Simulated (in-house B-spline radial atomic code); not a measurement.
# Rn⁷⁵⁺: ionisation energy by several methods

How far do functionals differ on the ionisation energy of Rn⁷⁵⁺? Each run solves Rn⁷⁵⁺ and then the next ion ([He] 2s2 2p6).

Method: non-relativistic, several functionals, spin-polarised, exact exchange averaged over the configuration; spherical all-electron atom at the radial basis limit. Code: in-house B-spline radial atomic code version 1.

## 1. The atom as given

```
element       : radon (Z = 86)
charge        : +75
electrons     : 11
configuration : [Ne] 3s1
nucleus       : point
```

Outer shells as boxes (Hund's rule):

[Ne] 3s1
```
[Ne] core
3s [↑ ]
```

Where spins are not typed, each open shell is filled with up spins first.

## 2. M06-2X, a global hybrid

The run's settings:

```ini
Z = 86
electrons = 11.0
configuration = [Ne] 3s1
hamiltonian = nr
method = m062x
spin_polarised = True
exact_exchange = averaged over the configuration
```

Launch:

```
$ python run_scf.py task.json out
```

One command runs all members of the session, one after another, from task.json.

The program writes no log. Results of the run, from its result record (rounded, main fields):

```text
status: converged
scf [iteration, energy, orbital gradient]:
  - [1, -14392.7666259, 0.317]
  - [2, -14392.7723788, 0.00542]
  - [3, -14392.7723794, 0.00276]
  - [4, -14392.7723796, 0.0014]
  - [5, -14392.7723796, 3.7e-05]
  - [6, -14392.7723796, 9.2e-07]
  - [7, -14392.7723796, 7.88e-09]
energy [hartree]: {"total": -14392.7723796, "kinetic": 14392.0675058, "nuclear": -29576.695197, "coulomb": 941.677856193, "exact_exchange": -80.7269522319, "xc": -69.0955924844}
orbitals [hartree, bohr; first row names the columns]:
  - ["name", "occ", "eps", "<r>", "<r^2>", "<1/r>", "r_max", "density_at_nucleus", "spin_orbit_zeta"]
  - ["1s up", 1.0, -3476.2826, 0.017585, 0.00041302, 85.468, 0.011674, 200060.0, "-"]
  - ["1s down", 1.0, -3475.9921, 0.017587, 0.00041309, 85.462, 0.011675, 200040.0, "-"]
  - ["2s up", 1.0, -793.78632, 0.072629, 0.0061631, 20.547, 0.062783, 23087.0, "-"]
  - ["2s down", 1.0, -793.42594, 0.072676, 0.0061713, 20.533, 0.062805, 23057.0, "-"]
  - ["2p up", 3.0, -778.12287, 0.061234, 0.0045187, 20.518, 0.048561, "-", 52.611]
  - ["2p down", 3.0, -777.9788, 0.061241, 0.0045199, 20.517, 0.04856, "-", 52.611]
  - ["3s up", 1.0, -338.29299, 0.16853, 0.032226, 8.7973, 0.16185, 6327.5, "-"]
sum_r [bohr^k]: {"-1": 343.9151, "1": 0.7164279, "2": 0.07250223}
density_at_nucleus [bohr^-3]: 452568.8
spin_density_at_nucleus [bohr^-3]: 6378.973
mass_velocity [hartree]: -4461.344
darwin [hartree]: 3255.619
radius_at_0.001 [bohr]: 0.4573
radius_enclosing_fraction [bohr]: {"0.5": 0.05571, "0.9": 0.1241, "0.99": 0.2394}
slater [hartree]:
  F0(2p up,2p up): 14.846
  F2(2p up,2p up): 7.1432
  F0(2p up,2p down): 14.845
  F2(2p up,2p down): 7.1426
  F0(2p up,3s up): 6.9535
  G1(2p up,3s up): 0.73949
  F0(2p down,2p down): 14.844
  F2(2p down,2p down): 7.142
  F0(2p down,3s up): 6.9534
  F0(3s up,3s up): 5.3201
ionisation_energy [hartree]: 339.36966
```

It took 0.29 s on 1 thread, shared host.

The run also solves the next ion with the same method; the record keeps the difference, ionisation_energy. radius_at_0.001 is where the density falls to 0.001 electrons per bohr³. Meta-GGA runs start from a PBE run whose iterations are not counted.

Radial density 4πr²n(r) and radial functions P(r) = rR(r):

| r (bohr) | 4πr²n | 2p down | 3s up |
| --- | --- | --- | --- |
| 0.00104 | 5.144 | 0.0134 | 0.2679 |
| 0.00146 | 9.431 | 0.0259 | 0.3623 |
| 0.00203 | 16.53 | 0.0489 | 0.4786 |
| 0.00284 | 28.15 | 0.0924 | 0.6216 |
| 0.00396 | 45.15 | 0.1713 | 0.7799 |
| 0.00553 | 67.30 | 0.3123 | 0.9332 |
| 0.00772 | 90.41 | 0.5543 | 1.0344 |
| 0.0108 | 106.0 | 0.9516 | 1.0049 |
| 0.0150 | 105.7 | 1.5367 | 0.7468 |
| 0.0210 | 94.02 | 2.3393 | 0.1602 |
| 0.0293 | 93.73 | 3.2177 | -0.7022 |
| 0.0409 | 116.2 | 3.8725 | -1.5203 |
| 0.0571 | 124.0 | 3.8730 | -1.6342 |
| 0.0797 | 79.91 | 3.0012 | -0.4617 |
| 0.111 | 27.91 | 1.6412 | 1.5748 |
| 0.155 | 10.92 | 0.5466 | 2.8273 |
| 0.217 | 4.628 | 0.0900 | 2.1323 |
| 0.303 | 0.5409 | 0.0057 | 0.7352 |
| 0.423 | 0.009502 | 0.0001 | 0.0975 |
| 0.590 | 1.329e-05 | 0.0000 | 0.0036 |

On the record's full grid the radial density has clear maxima near r = 0.013, 0.048 bohr.

X-ray form factor of the spherical density:

| sinθ/λ (1/Å) | f (electrons) |
| --- | --- |
| 0 | 11.000 |
| 0.1 | 10.995 |
| 0.2 | 10.979 |
| 0.3 | 10.952 |
| 0.4 | 10.915 |
| 0.6 | 10.811 |
| 0.8 | 10.670 |
| 1 | 10.494 |
| 1.4 | 10.057 |
| 1.8 | 9.537 |
| 2.5 | 8.530 |
| 4 | 6.426 |
| 6 | 4.155 |

## 3. ωB97X, a range-separated hybrid

Settings: those of step 2 with these lines changed.

```diff
@@ -4,3 +4,3 @@
 hamiltonian = nr
-method = m062x
+method = wb97x
 spin_polarised = True
```

Result record:

```text
status: converged
iterations: 7
energy [hartree]: {"total": -14393.7256224, "kinetic": 14393.3312961, "nuclear": -29577.92822, "coulomb": 941.652021177, "exact_exchange": -25.1456852343, "xc": -125.635034435}
orbitals [hartree, bohr; first row names the columns]:
  - ["name", "occ", "eps", "<r>"]
  - ["1s up", 1.0, -3469.0829, 0.017579]
  - ["1s down", 1.0, -3468.8865, 0.01758]
  - ["2s up", 1.0, -791.54144, 0.072652]
  - ["2s down", 1.0, -791.36554, 0.072622]
  - ["2p up", 3.0, -775.79118, 0.06127]
  - ["2p down", 3.0, -775.67153, 0.06125]
  - ["3s up", 1.0, -337.83305, 0.16828]
sum_r [bohr^k]: {"-1": 343.9294, "1": 0.7162738, "2": 0.07242533}
ionisation_energy [hartree]: 338.950791
```

Wall time 0.44 s (1 thread, shared host).

## 4. B97-1, a global hybrid

Settings: those of step 3 with these lines changed.

```diff
@@ -4,3 +4,3 @@
 hamiltonian = nr
-method = wb97x
+method = b97_1
 spin_polarised = True
```

Result record:

```text
status: converged
iterations: 7
energy [hartree]: {"total": -14392.015964, "kinetic": 14391.2534656, "nuclear": -29575.7515384, "coulomb": 941.534186863, "exact_exchange": -31.3926975665, "xc": -117.659380522}
orbitals [hartree, bohr; first row names the columns]:
  - ["name", "occ", "eps", "<r>"]
  - ["1s up", 1.0, -3469.903, 0.01758]
  - ["1s down", 1.0, -3469.6876, 0.01758]
  - ["2s up", 1.0, -791.81577, 0.072645]
  - ["2s down", 1.0, -791.5598, 0.07265]
  - ["2p up", 3.0, -775.99699, 0.06127]
  - ["2p down", 3.0, -775.82557, 0.061265]
  - ["3s up", 1.0, -337.67822, 0.16842]
sum_r [bohr^k]: {"-1": 343.9041, "1": 0.7164794, "2": 0.07249725}
ionisation_energy [hartree]: 339.359102
```

Wall time 0.16 s (1 thread, shared host).

## 5. The ladder

| method | rung | total energy (hartree) | ΔSCF (eV) | −ε highest (eV) | ΔSCF less tabulated (eV) |
| --- | --- | --- | --- | --- | --- |
| M06-2X | global hybrid | -14392.7724 | 9234.72 | 9205.42 (3s up) | -1055.28 |
| B97-1 | global hybrid | -14392.0160 | 9234.43 | 9188.69 (3s up) | -1055.57 |
| ωB97X | range-separated hybrid | -14393.7256 | 9223.32 | 9192.91 (3s up) | -1066.68 |

**Reading.** The tabulated ionisation energy is 10290 ± 100 eV (tabulated theoretical; NIST Atomic Spectra Database). M06-2X comes nearest (-1055.28 eV) and ωB97X is farthest (-1066.68 eV, 10 %). All methods miss on the same side by much the same amount, which points to something that they share. These runs lack relativity altogether, which can outweigh the gaps between the methods, so the nearest may be so by luck. These runs leave out relativity, which matters at this nuclear charge.

What each method cost (CPU seconds, one thread, shared host; runs marked * also made radial tables):

| method | CPU time | miss (eV) |
| --- | --- | --- |
| B97-1 | 0.16 s | -1055.57 |
| M06-2X* | 0.29 s | -1055.28 |
| ωB97X | 0.43 s | -1066.68 |
